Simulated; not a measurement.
# Rh: biaxial against axial strain

The task, for Rh: map the energy over biaxial and axial strain.

Program: an electronic-structure code. Level of theory: DFT PBEsol, scalar-relativistic, plane waves, PAW. These are calculated values, not measurements.

### Step 1. Starting point

The structure is cubic, space group Fm-3m (No. 225). Conventional cell: a = 3.803 Å, b = 3.803 Å, c = 3.803 Å, α = 90.00°, β = 90.00°, γ = 90.00°. Rh (site symmetry m-3m) is surrounded by 12 Rh at 2.69 Å.

Structure file:

```cif
data_structure
_symmetry_space_group_name_H-M 'Fm-3m'
_symmetry_Int_Tables_number 225
_cell_length_a 3.8031
_cell_length_b 3.8031
_cell_length_c 3.8031
_cell_angle_alpha 90.000
_cell_angle_beta 90.000
_cell_angle_gamma 90.000
_cell_volume 55.01
loop_
_atom_site_label
_atom_site_type_symbol
_atom_site_symmetry_multiplicity
_atom_site_Wyckoff_symbol
_atom_site_fract_x
_atom_site_fract_y
_atom_site_fract_z
_atom_site_occupancy
Rh1 Rh 4 a 0.00000 0.00000 0.00000 1
```

No relaxation comes first: the listed cell is the starting point.

### Step 2. The reference: the undisturbed cell on the scan's mesh

The input, input.yaml:

```yaml
crystal:
  lattice:
    - [0.0, 1.90155, 1.90155]
    - [1.90155, 0.0, 1.90155]
    - [1.90155, 1.90155, 0.0]
  atoms:
    - { symbol: Rh, position: [0.0, 0.0, 0.0] }
basis:
  ecutwfc: 420
kpoints:
  mp_grid: { grid: [22, 22, 22] }
hamiltonian:
  xc: pbesol
scf:
  occupations: { method: gaussian, width: 0.15 }
output:
  forces: true
  stress: true
  eigenvalues: true
```

The run is started by

```bash
$ dft run input.yaml --threads 1 --pin off --max-ram 1228MiB --backend cpu --events-out ev --progress --plain --runs-dir out
```

Log, cut to the lines that bear on the results:

```text
Warning: RAYON_NUM_THREADS=1 ignored (pool sized by the plan → 1); use --threads N
[...]
Pseudopotentials: kind: paw
Pseudopotential: Rh, paw, valence charge 17, recommended cutoff 420 eV (normal), Rh.paw
Functional definition: PBEsol
[...]
Crystal: 1 atoms, lattice volume = 13.752 Å³
Basis set: ecut = 420 eV, 283 PW (Γ), exchange–correlation on 36×36×36 points (8 copies of the dense FFT grid, shifted against one another)
Bands: 13, of which v1, the nominal top of the filled ones, is band 9 counted from 1 (8 counted from 0)
Symmetry: 48 space group operations
Space group: Fm-3m (ITA 225), of the structure as read, at distance tolerance 2.4e-5 Å
k-points: 328 of 10648
[...]
SCF iter   1: F=—  HF=-6338.752530 eV  |F-HF|=—  |Δ(HF+E_count)|=         —  Δρ=9.61e-3  dr2=1.04e-2  ethr=1.77e-3  ⟨swp⟩=4.8  Hψ=23143  notcnv=0
[...]
SCF iter   6: F=-6338.749274 eV  HF=-6338.749274 eV  |F-HF|=2.34e-10  |Δ(HF+E_count)|=   1.42e-9  Δρ=4.84e-6  dr2=6.72e-10  ethr=9.85e-11  ⟨swp⟩=1.9  Hψ=13230  notcnv=0
[...]
SCF converged after 6 iterations
Free energy (F): -6338.749274 eV
[...]
E sigma→0 (E₀):  -6338.741797 eV
Entropy (-TS):   -0.014955 eV (-14.955 meV/atom)
Fermi energy:    22.233926 eV
[...]
--- Forces (eV/Å), atoms counted from 1 ---
  atom   1  Rh     0.00000000     0.00000000    -0.00000000
[...]
--- Stress (GPa, compression-positive) ---
       -5.071088       0.000000      -0.000000
        0.000000      -5.071088       0.000000
        0.000000      -0.000000      -5.071088
  P = ⅓ Tr σ = -5.0711 GPa (-50.711 kbar)
--- Band table (eV; the first three rows and the last of 328) ---
  k-point 0: bands = ["-56.5802", "-24.0675", "-24.0675", "-24.0675", "14.1829", "19.1379", "19.1379", "19.1379", "21.2494", "21.2494", "37.9690", "43.2916", "43.2916"]
[...]
```

Wall time 3.6 s (1 thread of an Arm CPU, shared host); peak memory 0.32 GiB.

The reference gives a free energy of -6338.7493 eV, pressure -5.07 GPa, largest force 0.000 eV/Å and gap on the mesh none (metal).

### Step 3. Setting up biaxial against axial strain

The cell is strained by p along both x and y and by q along z, with fractional coordinates fixed.

### Step 4. At p = -0.030, q = -0.030

input.yaml: that of step 2 with these lines changed.

```diff
@@ -2,5 +2,5 @@
   lattice:
-    - [0.0, 1.90155, 1.90155]
-    - [1.90155, 0.0, 1.90155]
-    - [1.90155, 1.90155, 0.0]
+    - [0.0, 1.8445035, 1.8445035]
+    - [1.8445035, 0.0, 1.8445035]
+    - [1.8445035, 1.8445035, 0.0]
   atoms:
```

The run is started by

```bash
$ dft run input.yaml --threads 1 --pin off --max-ram 1228MiB --backend cpu --events-out ev --progress --plain --runs-dir out
```

Log, cut to the lines that bear on the results:

```text
Warning: RAYON_NUM_THREADS=1 ignored (pool sized by the plan → 1); use --threads N
[...]
[... 3 set-up lines as earlier in the session ...]
[...]
Crystal: 1 atoms, lattice volume = 12.551 Å³
Basis set: ecut = 420 eV, 259 PW (Γ), exchange–correlation on 36×36×36 points (8 copies of the dense FFT grid, shifted against one another)
Bands: 13, of which v1, the nominal top of the filled ones, is band 9 counted from 1 (8 counted from 0)
[... 1 set-up line as earlier in the session ...]
Space group: Fm-3m (ITA 225), of the structure as read, at distance tolerance 2.3e-5 Å
k-points: 328 of 10648
[...]
SCF iter   1: F=—  HF=-6338.683619 eV  |F-HF|=—  |Δ(HF+E_count)|=         —  Δρ=9.60e-3  dr2=8.58e-3  ethr=1.77e-3  ⟨swp⟩=4.9  Hψ=23201  notcnv=0
[...]
SCF iter   6: F=-6338.680944 eV  HF=-6338.680944 eV  |F-HF|=1.23e-10  |Δ(HF+E_count)|=   3.55e-9  Δρ=3.62e-6  dr2=3.35e-10  ethr=3.80e-11  ⟨swp⟩=2.5  Hψ=13555  notcnv=0
[...]
SCF converged after 6 iterations
Free energy (F): -6338.680944 eV
[...]
E sigma→0 (E₀):  -6338.674463 eV
Entropy (-TS):   -0.012962 eV (-12.962 meV/atom)
Fermi energy:    24.989600 eV
[...]
--- Forces (eV/Å), atoms counted from 1 ---
  atom   1  Rh     0.00000000     0.00000000    -0.00000000
[...]
--- Stress (GPa, compression-positive) ---
       26.100511      -0.000000       0.000000
       -0.000000      26.100511       0.000000
        0.000000       0.000000      26.100511
  P = ⅓ Tr σ = 26.1005 GPa (261.005 kbar)
--- Band table (eV; the first three rows and the last of 328) ---
  k-point 0: bands = ["-54.1252", "-21.4754", "-21.4754", "-21.4754", "16.2507", "21.4214", "21.4214", "21.4214", "23.8580", "23.8580", "40.5775", "46.3928", "46.3928"]
[...]
```

Wall time 3.5 s (1 thread of an Arm CPU, shared host); peak memory 0.32 GiB.

### Step 5. p = -0.030, q = 0.000

input.yaml: that of step 4 with these lines changed.

```diff
@@ -2,4 +2,4 @@
   lattice:
-    - [0.0, 1.8445035, 1.8445035]
-    - [1.8445035, 0.0, 1.8445035]
+    - [0.0, 1.8445035, 1.90155]
+    - [1.8445035, 0.0, 1.90155]
     - [1.8445035, 1.8445035, 0.0]
```

The run is started by

```bash
$ dft run input.yaml --threads 1 --pin off --max-ram 1228MiB --backend cpu --events-out ev --progress --plain --runs-dir out
```

Log, cut to the lines that bear on the results:

```text
[...]
SCF converged after 6 iterations
Free energy (F): -6338.721788 eV
[...]
E sigma→0 (E₀):  -6338.715012 eV
Entropy (-TS):   -0.013551 eV (-13.551 meV/atom)
Fermi energy:    24.041874 eV
[...]
--- Forces (eV/Å), atoms counted from 1 ---
  atom   1  Rh    -0.00000000    -0.00000000    -0.00000000
[...]
--- Stress (GPa, compression-positive) ---
       17.360161       0.000000      -0.000000
        0.000000      17.360161      -0.000000
       -0.000000      -0.000000       8.190832
  P = ⅓ Tr σ = 14.3037 GPa (143.037 kbar)
--- Band table (eV; the first three rows and the last of 834) ---
  k-point 0: bands = ["-54.9649", "-22.3779", "-22.3587", "-22.3587", "15.5355", "20.4012", "20.7672", "20.7672", "22.7325", "23.1818", "39.7071", "44.6900", "45.6767"]
[...]
```

It took 9.3 s on 1 thread of an Arm CPU, shared host; peak memory 0.4 GiB.

### Step 6. p = -0.030, q = 0.030

input.yaml: that of step 5 with these lines changed.

```diff
@@ -2,4 +2,4 @@
   lattice:
-    - [0.0, 1.8445035, 1.90155]
-    - [1.8445035, 0.0, 1.90155]
+    - [0.0, 1.8445035, 1.9585965]
+    - [1.8445035, 0.0, 1.9585965]
     - [1.8445035, 1.8445035, 0.0]
```

The run is started by

```bash
$ dft run input.yaml --threads 1 --pin off --max-ram 1228MiB --backend cpu --events-out ev --progress --plain --runs-dir out
```

Log, cut to the lines that bear on the results:

```text
[...]
SCF converged after 6 iterations
Free energy (F): -6338.723227 eV
[...]
E sigma→0 (E₀):  -6338.716163 eV
Entropy (-TS):   -0.014127 eV (-14.127 meV/atom)
Fermi energy:    23.148004 eV
[...]
--- Forces (eV/Å), atoms counted from 1 ---
  atom   1  Rh     0.00000000     0.00000000     0.00000000
[...]
--- Stress (GPa, compression-positive) ---
       10.338486       0.000000       0.000000
        0.000000      10.338486       0.000000
        0.000000       0.000000      -6.504337
  P = ⅓ Tr σ = 4.7242 GPa (47.242 kbar)
--- Band table (eV; the first three rows and the last of 834) ---
  k-point 0: bands = ["-55.7549", "-23.2224", "-23.1862", "-23.1862", "14.8679", "19.4500", "20.1586", "20.1586", "21.6695", "22.5293", "38.9090", "43.1478", "44.9728"]
[...]
```

It took 9.8 s on 1 thread of an Arm CPU, shared host; peak memory 0.41 GiB.

### Step 7. Point p = 0.000, q = -0.030

input.yaml: that of step 6 with these lines changed.

```diff
@@ -2,5 +2,5 @@
   lattice:
-    - [0.0, 1.8445035, 1.9585965]
-    - [1.8445035, 0.0, 1.9585965]
-    - [1.8445035, 1.8445035, 0.0]
+    - [0.0, 1.90155, 1.8445035]
+    - [1.90155, 0.0, 1.8445035]
+    - [1.90155, 1.90155, 0.0]
   atoms:
```

The run is started by

```bash
$ dft run input.yaml --threads 1 --pin off --max-ram 1228MiB --backend cpu --events-out ev --progress --plain --runs-dir out
```

Log, cut to the lines that bear on the results:

```text
[...]
SCF converged after 6 iterations
Free energy (F): -6338.744449 eV
[...]
E sigma→0 (E₀):  -6338.737338 eV
Entropy (-TS):   -0.014224 eV (-14.224 meV/atom)
Fermi energy:    23.123191 eV
[...]
--- Forces (eV/Å), atoms counted from 1 ---
  atom   1  Rh     0.00000000    -0.00000000     0.00000000
[...]
--- Stress (GPa, compression-positive) ---
        1.289375       0.000000       0.000000
        0.000000       1.289375       0.000000
        0.000000       0.000000       9.263724
  P = ⅓ Tr σ = 3.9475 GPa (39.475 kbar)
--- Band table (eV; the first three rows and the last of 834) ---
  k-point 0: bands = ["-55.7830", "-23.2348", "-23.2348", "-23.2169", "14.8466", "19.7727", "19.7727", "20.1073", "21.8826", "22.2927", "38.8377", "43.9850", "43.9850"]
[...]
```

Run time: 11 s. Hardware: 1 thread of an Arm CPU, shared host; peak memory 0.41 GiB.

### Step 8. At p = 0.000, q = 0.030

input.yaml: that of step 7 with these lines changed.

```diff
@@ -2,4 +2,4 @@
   lattice:
-    - [0.0, 1.90155, 1.8445035]
-    - [1.90155, 0.0, 1.8445035]
+    - [0.0, 1.90155, 1.9585965]
+    - [1.90155, 0.0, 1.9585965]
     - [1.90155, 1.90155, 0.0]
```

The run is started by

```bash
$ dft run input.yaml --threads 1 --pin off --max-ram 1228MiB --backend cpu --events-out ev --progress --plain --runs-dir out
```

Log, cut to the lines that bear on the results:

```text
Warning: RAYON_NUM_THREADS=1 ignored (pool sized by the plan → 1); use --threads N
[...]
[... 3 set-up lines as earlier in the session ...]
[...]
Crystal: 1 atoms, lattice volume = 14.164 Å³
Basis set: ecut = 420 eV, 283 PW (Γ), exchange–correlation on 40×40×36 points (8 copies of the dense FFT grid, shifted against one another)
Bands: 13, of which v1, the nominal top of the filled ones, is band 9 counted from 1 (8 counted from 0)
Symmetry: 16 space group operations
Space group: I4/mmm (ITA 139), of the structure as read, at distance tolerance 2.4e-5 Å
k-points: 834 of 10648
[...]
SCF iter   1: F=—  HF=-6338.724160 eV  |F-HF|=—  |Δ(HF+E_count)|=         —  Δρ=9.85e-3  dr2=1.16e-2  ethr=1.77e-3  ⟨swp⟩=4.7  Hψ=58901  notcnv=0
[...]
SCF iter   6: F=-6338.720535 eV  HF=-6338.720535 eV  |F-HF|=4.07e-10  |Δ(HF+E_count)|=   3.26e-9  Δρ=5.44e-6  dr2=9.52e-10  ethr=1.28e-10  ⟨swp⟩=2.3  Hψ=33763  notcnv=0
[...]
SCF converged after 6 iterations
Free energy (F): -6338.720535 eV
[...]
E sigma→0 (E₀):  -6338.712683 eV
Entropy (-TS):   -0.015705 eV (-15.705 meV/atom)
Fermi energy:    21.394801 eV
[...]
--- Forces (eV/Å), atoms counted from 1 ---
  atom   1  Rh    -0.00000000     0.00000000    -0.00000000
[...]
--- Stress (GPa, compression-positive) ---
      -10.009783       0.000000       0.000000
        0.000000     -10.009783       0.000000
        0.000000       0.000000     -16.835566
  P = ⅓ Tr σ = -12.2850 GPa (-122.850 kbar)
--- Band table (eV; the first three rows and the last of 834) ---
  k-point 0: bands = ["-57.3289", "-24.8626", "-24.8469", "-24.8469", "13.5630", "18.2342", "18.5490", "18.5490", "20.2607", "20.6394", "37.1729", "41.7723", "42.6110"]
[...]
```

It took 11 s on 1 thread of an Arm CPU, shared host; peak memory 0.41 GiB.

### Step 9. Point p = 0.030, q = -0.030

input.yaml: that of step 8 with these lines changed.

```diff
@@ -2,5 +2,5 @@
   lattice:
-    - [0.0, 1.90155, 1.9585965]
-    - [1.90155, 0.0, 1.9585965]
-    - [1.90155, 1.90155, 0.0]
+    - [0.0, 1.9585965, 1.8445035]
+    - [1.9585965, 0.0, 1.8445035]
+    - [1.9585965, 1.9585965, 0.0]
   atoms:
```

The run is started by

```bash
$ dft run input.yaml --threads 1 --pin off --max-ram 1228MiB --backend cpu --events-out ev --progress --plain --runs-dir out
```

Log, cut to the lines that bear on the results:

```text
[...]
SCF converged after 6 iterations
Free energy (F): -6338.704270 eV
[...]
E sigma→0 (E₀):  -6338.696379 eV
Entropy (-TS):   -0.015782 eV (-15.782 meV/atom)
Fermi energy:    21.414797 eV
[...]
--- Forces (eV/Å), atoms counted from 1 ---
  atom   1  Rh     0.00000000     0.00000000    -0.00000000
[...]
--- Stress (GPa, compression-positive) ---
      -15.971790       0.000000       0.000000
        0.000000     -15.971790       0.000000
        0.000000       0.000000      -3.202187
  P = ⅓ Tr σ = -11.7153 GPa (-117.153 kbar)
--- Band table (eV; the first three rows and the last of 834) ---
  k-point 0: bands = ["-57.3012", "-24.8339", "-24.8339", "-24.8015", "13.5824", "18.2843", "18.2843", "18.8772", "20.0986", "20.8171", "37.2449", "41.7788", "41.7788"]
[...]
```

Run time: 11 s. Hardware: 1 thread of an Arm CPU, shared host; peak memory 0.41 GiB.

(Continued in part 2 of 2.)
